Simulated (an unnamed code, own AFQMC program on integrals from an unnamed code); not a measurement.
# GaBr+ (quartet): AFQMC on the coupled-cluster ladder at distance Ga1–Br2 = 2.533 Å, cc-pVDZ

Aim: compute GaBr+ (quartet) with auxiliary-field quantum Monte Carlo on the same integrals as coupled cluster, and set the energies side by side.

Computed with the unnamed code, Gaussian basis, and an in-house AFQMC program on its integrals; all values are calculated. Level: cc-pVDZ, frozen cores.

The runs, in order: PBE (unrestricted); r2SCAN (unrestricted); PBE0 (unrestricted); B3LYP (unrestricted); wB97M-V (unrestricted); B2PLYP (unrestricted); CCSD(T) on ROHF; CCSDT(Q) on ROHF; Phaseless AFQMC, CISD trial on ROHF; Phaseless AFQMC, single-determinant trial on ROHF; Free-projection AFQMC, CISD trial on ROHF; Phaseless AFQMC, CISD trial on ROHF; Phaseless AFQMC, single-determinant trial on ROHF; CCSD(T) on UHF; CCSDT(Q) on UHF; Phaseless AFQMC, CISD trial on UHF; Phaseless AFQMC, single-determinant trial on UHF; Free-projection AFQMC, CISD trial on UHF; Phaseless AFQMC, CISD trial on UHF; Phaseless AFQMC, single-determinant trial on UHF.

3 further runs of the same task are left out: 3 that didn't finish. Runs told in other sessions of the task aren't counted.

## Step 1: The geometry

The geometry derives from a PBE0/def2-TZVP stationary point (not a proven minimum). One bond is set to the value named and the two fragments are kept rigid. No spin-orbit coupling is included. The filled d shell of Ga, Br may be among the frozen orbitals whatever the setting's name suggests.

2 atoms, charge 1, spin multiplicity 4.

Atoms are counted from 1 here; the program's logs count them from 0.

Bond lengths: Ga1–Br2 2.533 Å.

## Step 2: PBE (unrestricted)

in.yaml

```yaml
crystal:
  periodic: [false, false, false]
  atoms:
    - {symbol: Ga, position_ang: [0.000000, 0.000000, 0.000000]}
    - {symbol: Br, position_ang: [0.000000, 0.000000, 2.532600]}
basis:
  gaussian: {orbitals: cc-pVDZ}
total_charge: 1
magnetization: {spin_polarized: true, initial_magnetization: 3}
hamiltonian: {xc: {name: PBE}}
output: {orbitals: {seedname: orbitals}}
```

Started as:

```console
$ dft run in.yaml --threads 1 --pin off --events-out ev --progress --plain --max-ram 1382MiB
```

The log of the run (excerpt; [...] marks lines left out):

```text
Functional definition: PBE
  name "PBE"
  cite "Perdew, Burke & Ernzerhof, Phys. Rev. Lett. 77, 3865 (1996) doi:10.1103/PhysRevLett.77.3865"
  parent pbe
[...]
639 factors; integrals over basis functions are off by at most 6.5e-4 eV
[...]
mean field -122391.76709459 eV, -4497.8144806069 hartree, gradient 5.3e-6 eV, S^2 3.752615; 10 other end points of the search recorded, 0 dependent functions left out
reference -122391.76712727 eV, -4497.8144818080 hartree; 34, 31 occupied and 20, 23 virtual orbitals, 639 factors
Total energy: -122391.76712727 eV, -4497.8144818080 hartree
```

It took 9 s on 1 thread of Intel Xeon Platinum 8259CL at 2.50GHz (Skylake/Cascade Lake), shared host.

From the report: ⟨S²⟩ of the determinant 3.753 (pure quartet: 3.75).

## Step 3: r2SCAN (unrestricted)

in.yaml, as its differences from that of step 2:

```diff
@@ -9,3 +9,2 @@
 magnetization: {spin_polarized: true, initial_magnetization: 3}
-hamiltonian: {xc: {name: PBE}}
-output: {orbitals: {seedname: orbitals}}
+hamiltonian: {xc: {name: r2SCAN}}
```

Same command.

The log of the run (excerpt; [...] marks lines left out):

```text
Functional definition: r2SCAN
  name "r2SCAN"
  cite "Furness, Kaplan, Ning, Perdew & Sun, J. Phys. Chem. Lett. 11, 8208 (2020) doi:10.1021/acs.jpclett.0c02405"
  cite "Furness, Kaplan, Ning, Perdew & Sun, J. Phys. Chem. Lett. 11, 9248 (2020) doi:10.1021/acs.jpclett.0c03077"
  parent r2scan
[...]
639 factors; integrals over basis functions are off by at most 6.5e-4 eV
[...]
mean field -122409.44367490 eV, -4498.4640829516 hartree, gradient 1.4e-5 eV, S^2 3.756207; 7 other end points of the search recorded, 0 dependent functions left out
reference -122409.44368660 eV, -4498.4640833815 hartree; 34, 31 occupied and 20, 23 virtual orbitals, 639 factors
Total energy: -122409.44368660 eV, -4498.4640833815 hartree
```

Wall time 28 s (1 thread of Intel Xeon Platinum 8259CL at 2.50GHz (Skylake/Cascade Lake), shared host).

From the report: ⟨S²⟩ of the determinant 3.756 (pure quartet: 3.75).

## Step 4: PBE0 (unrestricted)

in.yaml, as its differences from that of step 3:

```diff
@@ -9,2 +9,3 @@
 magnetization: {spin_polarized: true, initial_magnetization: 3}
-hamiltonian: {xc: {name: r2SCAN}}
+hamiltonian: {xc: {name: PBE0}}
+output: {orbitals: {seedname: orbitals}}
```

The command is unchanged.

The log of the run (excerpt; [...] marks lines left out):

```text
Functional definition: PBE0
  name "PBE0"
  cite "Adamo & Barone, J. Chem. Phys. 110, 6158 (1999) doi:10.1063/1.478522"
  cite "Perdew, Burke & Ernzerhof, Phys. Rev. Lett. 77, 3865 (1996) doi:10.1103/PhysRevLett.77.3865"
  parent pbe
[...]
639 factors; integrals over basis functions are off by at most 6.5e-4 eV
[...]
mean field -122395.32844392 eV, -4497.9453577808 hartree, gradient 1.1e-5 eV, S^2 3.754698; 4 other end points of the search recorded, 0 dependent functions left out
reference -122395.32846796 eV, -4497.9453586643 hartree; 34, 31 occupied and 20, 23 virtual orbitals, 639 factors
Total energy: -122395.32846796 eV, -4497.9453586643 hartree
```

Wall time 8.5 s (1 thread of Intel Xeon Platinum 8259CL at 2.50GHz (Skylake/Cascade Lake), shared host).

From the report: ⟨S²⟩ of the determinant 3.755 (pure quartet: 3.75).

## Step 5: B3LYP (unrestricted)

in.yaml, as its differences from that of step 4:

```diff
@@ -9,3 +9,2 @@
 magnetization: {spin_polarized: true, initial_magnetization: 3}
-hamiltonian: {xc: {name: PBE0}}
-output: {orbitals: {seedname: orbitals}}
+hamiltonian: {xc: {name: B3LYP}}
```

The command is unchanged.

The log of the run (excerpt; [...] marks lines left out):

```text
Functional definition: B3LYP
  name "B3LYP"
  cite "Stephens, Devlin, Chabalowski & Frisch, J. Phys. Chem. 98, 11623 (1994) doi:10.1021/j100096a001"
  cite "Becke, Phys. Rev. A 38, 3098 (1988) doi:10.1103/PhysRevA.38.3098"
  cite "Lee, Yang & Parr, Phys. Rev. B 37, 785 (1988) doi:10.1103/PhysRevB.37.785"
  cite "Vosko, Wilk & Nusair, Can. J. Phys. 58, 1200 (1980) doi:10.1139/p80-159"
[...]
639 factors; integrals over basis functions are off by at most 6.5e-4 eV
[...]
mean field -122412.30417578 eV, -4498.5692044200 hartree, gradient 7.3e-6 eV, S^2 3.753685; 6 other end points of the search recorded, 0 dependent functions left out
reference -122412.30436243 eV, -4498.5692112794 hartree; 34, 31 occupied and 20, 23 virtual orbitals, 639 factors
Total energy: -122412.30436243 eV, -4498.5692112794 hartree
```

Run time: 10 s. Hardware: 1 thread of Intel Xeon Platinum 8259CL at 2.50GHz (Skylake/Cascade Lake), shared host.

From the report: ⟨S²⟩ of the determinant 3.754 (pure quartet: 3.75).

## Step 6: wB97M-V (unrestricted)

in.yaml, as its differences from that of step 5:

```diff
@@ -9,2 +9,3 @@
 magnetization: {spin_polarized: true, initial_magnetization: 3}
-hamiltonian: {xc: {name: B3LYP}}
+hamiltonian: {xc: {name: wB97M-V}}
+output: {orbitals: {seedname: orbitals}}
```

Same command.

The log of the run (excerpt; [...] marks lines left out):

```text
Functional definition: wB97M-V
  name "wB97M-V"
  cite "Mardirossian & Head-Gordon, J. Chem. Phys. 144, 214110 (2016) doi:10.1063/1.4952647"
  cite "Becke, J. Chem. Phys. 107, 8554 (1997) doi:10.1063/1.475007"
  cite "Vydrov & Van Voorhis, J. Chem. Phys. 133, 244103 (2010) doi:10.1063/1.3521275"
  # Of w^i u^j: cxij and so on, Table III.
[...]
  gx(w, u) = 1 - cx + cx01*u + cx10*w
[...]
639 factors; integrals over basis functions are off by at most 6.5e-4 eV
129 factors; integrals over basis functions are off by at most 1.6e-5 eV
[...]
mean field -122403.56873437 eV, -4498.2481828693 hartree, gradient 5.8e-7 eV, S^2 3.755226; 2 other end points of the search recorded, 0 dependent functions left out
reference -122403.56876547 eV, -4498.2481840121 hartree; 34, 31 occupied and 20, 23 virtual orbitals, 639 factors
Total energy: -122403.56876547 eV, -4498.2481840121 hartree
```

Wall time 19 s (1 thread of Intel Xeon Platinum 8259CL at 2.50GHz (Skylake/Cascade Lake), shared host); peak memory 0.28 GiB.

From the report: ⟨S²⟩ of the determinant 3.755 (pure quartet: 3.75).

## Step 7: B2PLYP (unrestricted)

in.yaml, as its differences from that of step 6:

```diff
@@ -9,3 +9,3 @@
 magnetization: {spin_polarized: true, initial_magnetization: 3}
-hamiltonian: {xc: {name: wB97M-V}}
-output: {orbitals: {seedname: orbitals}}
+hamiltonian: {xc: {name: B2PLYP}}
+correlation: {electrons: outside_noble_gas}
```

Launched as before.

The log of the run (excerpt; [...] marks lines left out):

```text
Functional definition: B2PLYP
  name "B2PLYP"
  cite "Grimme, J. Chem. Phys. 124, 034108 (2006) doi:10.1063/1.2148954"
  cite "Becke, Phys. Rev. A 38, 3098 (1988) doi:10.1103/PhysRevA.38.3098"
  cite "Lee, Yang & Parr, Phys. Rev. B 37, 785 (1988) doi:10.1103/PhysRevB.37.785"
[...]
639 factors; integrals over basis functions are off by at most 6.5e-4 eV
[...]
mean field -122386.39845928 eV, -4497.6171868981 hartree, gradient 1.3e-6 eV, S^2 3.757312; 6 other end points of the search recorded, 0 dependent functions left out
28 core orbitals not correlated: weight in the atoms' cores, before any rotation towards them, 0.984 or more for the frozen orbitals, at most 0.020 for the correlated occupied ones
reference -122386.39857672 eV, -4497.6171912141 hartree; 6, 3 occupied and 20, 23 virtual orbitals, 639 factors
second order -3.62318559 eV of doubles, -0.00000000 eV of singles
Total energy: -122387.37683683 eV, -4497.6531416100 hartree
```

Run time: 14 s. Hardware: 1 thread of Intel Xeon Platinum 8259CL at 2.50GHz (Skylake/Cascade Lake), shared host.

From the report: ⟨S²⟩ of the determinant 3.757 (pure quartet: 3.75).

## Step 8: CCSD(T) on ROHF

in.yaml

```yaml
crystal:
  periodic: [false, false, false]
  atoms:
    - {symbol: Ga, position_ang: [0.000000, 0.000000, 0.000000]}
    - {symbol: Br, position_ang: [0.000000, 0.000000, 2.532600]}
basis:
  gaussian: {orbitals: cc-pVDZ}
total_charge: 1
magnetization: {spin_polarized: false, initial_magnetization: 3}
correlation: {method: ccsd_t, electrons: outside_noble_gas, hamiltonian_folder: ham}
```

The command is unchanged.

The log of the run (excerpt; [...] marks lines left out):

```text
Functional definition: HF
  name "HF"
  cite "Fock, Z. Phys. 61, 126 (1930) doi:10.1007/BF01340294"
  parent pbe
[...]
639 factors; integrals over basis functions are off by at most 6.5e-4 eV
[...]
mean field -122321.33598730 eV, -4495.2261851539 hartree, gradient 3.3e-6 eV, S^2 3.750000; 15 other end points of the search recorded, 0 dependent functions left out
[...]
28 core orbitals not correlated: weight in the atoms' cores, before any rotation towards them, 0.996 or more for the frozen orbitals, at most 0.005 for the correlated occupied ones
reference -122321.33598730 eV, -4495.2261851539 hartree; 6, 3 occupied and 20, 23 virtual orbitals, 639 factors
second order -2.91084840 eV of doubles, -0.08148046 eV of singles
cycle   1  -3.50698295 eV  change   -1.2e-6 eV  update   3.9e-6
perturbative correction -0.07002137 eV, -0.0025732380 hartree
Total energy: -122324.91299162 eV, -4495.3576376380 hartree
```

It took 33 s on 1 thread of Intel Xeon Platinum 8259CL at 2.50GHz (Skylake/Cascade Lake), shared host.

From the report: correlation -3.5770 eV; T1 0.024; largest double amplitude 0.04.

This run also writes the integrals to the folder ham.

## Step 9: CCSDT(Q) on ROHF

in.yaml, as its differences from that of step 8:

```diff
@@ -9,2 +9,2 @@
 magnetization: {spin_polarized: false, initial_magnetization: 3}
-correlation: {method: ccsd_t, electrons: outside_noble_gas, hamiltonian_folder: ham}
+correlation: {method: ccsdt_q, electrons: outside_noble_gas}
```

Launched as before.

The log of the run (excerpt; [...] marks lines left out):

```text
Functional definition: HF
  name "HF"
  cite "Fock, Z. Phys. 61, 126 (1930) doi:10.1007/BF01340294"
  parent pbe
[...]
1040 factors; integrals over basis functions are off by at most 1.9e-7 eV
[...]
mean field -122321.33608725 eV, -4495.2261888271 hartree, gradient 1.7e-6 eV, S^2 3.750000; 15 other end points of the search recorded, 0 dependent functions left out
[...]
reference -122321.33608725 eV, -4495.2261888271 hartree; 6, 3 occupied and 20, 23 virtual orbitals, 1040 factors
second order -2.91084720 eV of doubles, -0.08148045 eV of singles
cycle   1  -3.35887502 eV  change   -3.7e-1 eV  update   5.5e-2
[...]
cycle  31  -3.63040389 eV  change   -3.9e-7 eV  update   1.6e-7
perturbative correction -0.02536418 eV, -0.0009321162 hartree
WARN: these amplitudes may be one of several solutions (largest doubles amplitude 0.54, level shift 0.00 eV)
Total energy: -122324.99185532 eV, -4495.3605358256 hartree
```

Run time: 49 s. Hardware: 1 thread of Intel Xeon Platinum 8259CL at 2.50GHz (Skylake/Cascade Lake), shared host.

From the report: correlation -3.6558 eV; T1 0.026; largest double amplitude 0.54. The report flags that the cluster equations may have other roots.

## Step 10: Phaseless AFQMC, CISD trial on ROHF

It reads the integrals that the CCSD(T) run on this determinant wrote.

Started as:

```console
$ afqmc ham --method phaseless --trial cisd --walkers 70 --populations 1 --least-time 40 --time-step 0.005 --steps-per-block 50 --equilibration-blocks 28 --max-blocks 300 --target-error 0.00036 --factor-cut 1e-05 --start spin_pure --seed 9758 --release-times 0.24,0.51,0.99,1.62,2.4 --release-step 0.03 --release-every 4 --taylor-order 6
```

The log of the run:

```text
orbitals 26  electrons 6 3  factors 183 of 639
reference energy -4495.22618515 Eh
CCSD correlation -0.12887887 Eh in 14 cycles, weight of the determinant in the CISD state 0.9200
energy of the start -4495.355062 Eh
 block  time / (1/Eh)  mean weight  energy / Eh
     1     0.250  0.9996  -4495.354060
     2     0.500  0.9998  -4495.354868
     3     0.750  1.0000  -4495.355842
     4     1.000  0.9995  -4495.356670
     5     1.250  1.0006  -4495.356174
     6     1.500  0.9992  -4495.357667
     7     1.750  0.9992  -4495.356589
     8     2.000  0.9999  -4495.355610
     9     2.250  1.0002  -4495.355818
    10     2.500  1.0001  -4495.356650
    13     3.250  0.9997  -4495.357786
    17     4.250  0.9996  -4495.356284
    21     5.250  0.9996  -4495.357422
    25     6.250  0.9987  -4495.355918
    29     7.250  1.0007  -4495.357549
    33     8.250  1.0011  -4495.357727
    37     9.250  0.9983  -4495.363533
    41    10.250  1.0006  -4495.358576
    45    11.250  0.9994  -4495.358175
    49    12.250  0.9993  -4495.357184
    53    13.250  0.9998  -4495.359094
    57    14.250  0.9974  -4495.356862
    61    15.250  0.9995  -4495.357800
    65    16.250  1.0000  -4495.358351
    69    17.250  1.0031  -4495.358516
    73    18.250  0.9982  -4495.356576
    77    19.250  0.9997  -4495.357622
    81    20.250  0.9997  -4495.357402
    85    21.250  1.0008  -4495.358091
    89    22.250  0.9997  -4495.358713
    93    23.250  0.9990  -4495.358299
    97    24.250  0.9983  -4495.358278
   101    25.250  0.9990  -4495.359003
   105    26.250  1.0001  -4495.358691
   109    27.250  1.0004  -4495.362928
   113    28.250  0.9994  -4495.357984
   117    29.250  1.0013  -4495.356865
   121    30.250  0.9985  -4495.357129
   125    31.250  0.9992  -4495.356735
   129    32.250  0.9991  -4495.360703
   133    33.250  1.0004  -4495.357232
   137    34.250  0.9994  -4495.359761
   141    35.250  1.0010  -4495.355751
   145    36.250  0.9998  -4495.356016
   149    37.250  1.0004  -4495.360655
   153    38.250  0.9988  -4495.361954
   157    39.250  1.0007  -4495.359232
   161    40.250  1.0027  -4495.358248
   165    41.250  1.0017  -4495.356708
   169    42.250  0.9996  -4495.360265
   173    43.250  0.9980  -4495.358795
   177    44.250  1.0015  -4495.362344
   181    45.250  0.9985  -4495.358525
   185    46.250  1.0026  -4495.358013
blocks merged  error / Eh  count
     1  0.000136  160
     2  0.000168  80
     4  0.000199  40
     8  0.000206  20
    16  0.000188  10
released: time / (1/Eh)  energy / Eh  error  mean overlap
  0.24  -4495.358573  0.000275  0.9984
  0.51  -4495.358707  0.000253  0.9928
  0.99  -4495.358424  0.000218  1.0025
  1.62  -4495.358819  0.000307  0.9929
  2.40  -4495.359412  0.000383  0.9824
energy -4495.358415 +/- 0.000206 Eh
```

Energy -122324.9341 ± 0.0056 eV. Caveats: constraint bias not in the error.

[end of part 1 of 3]
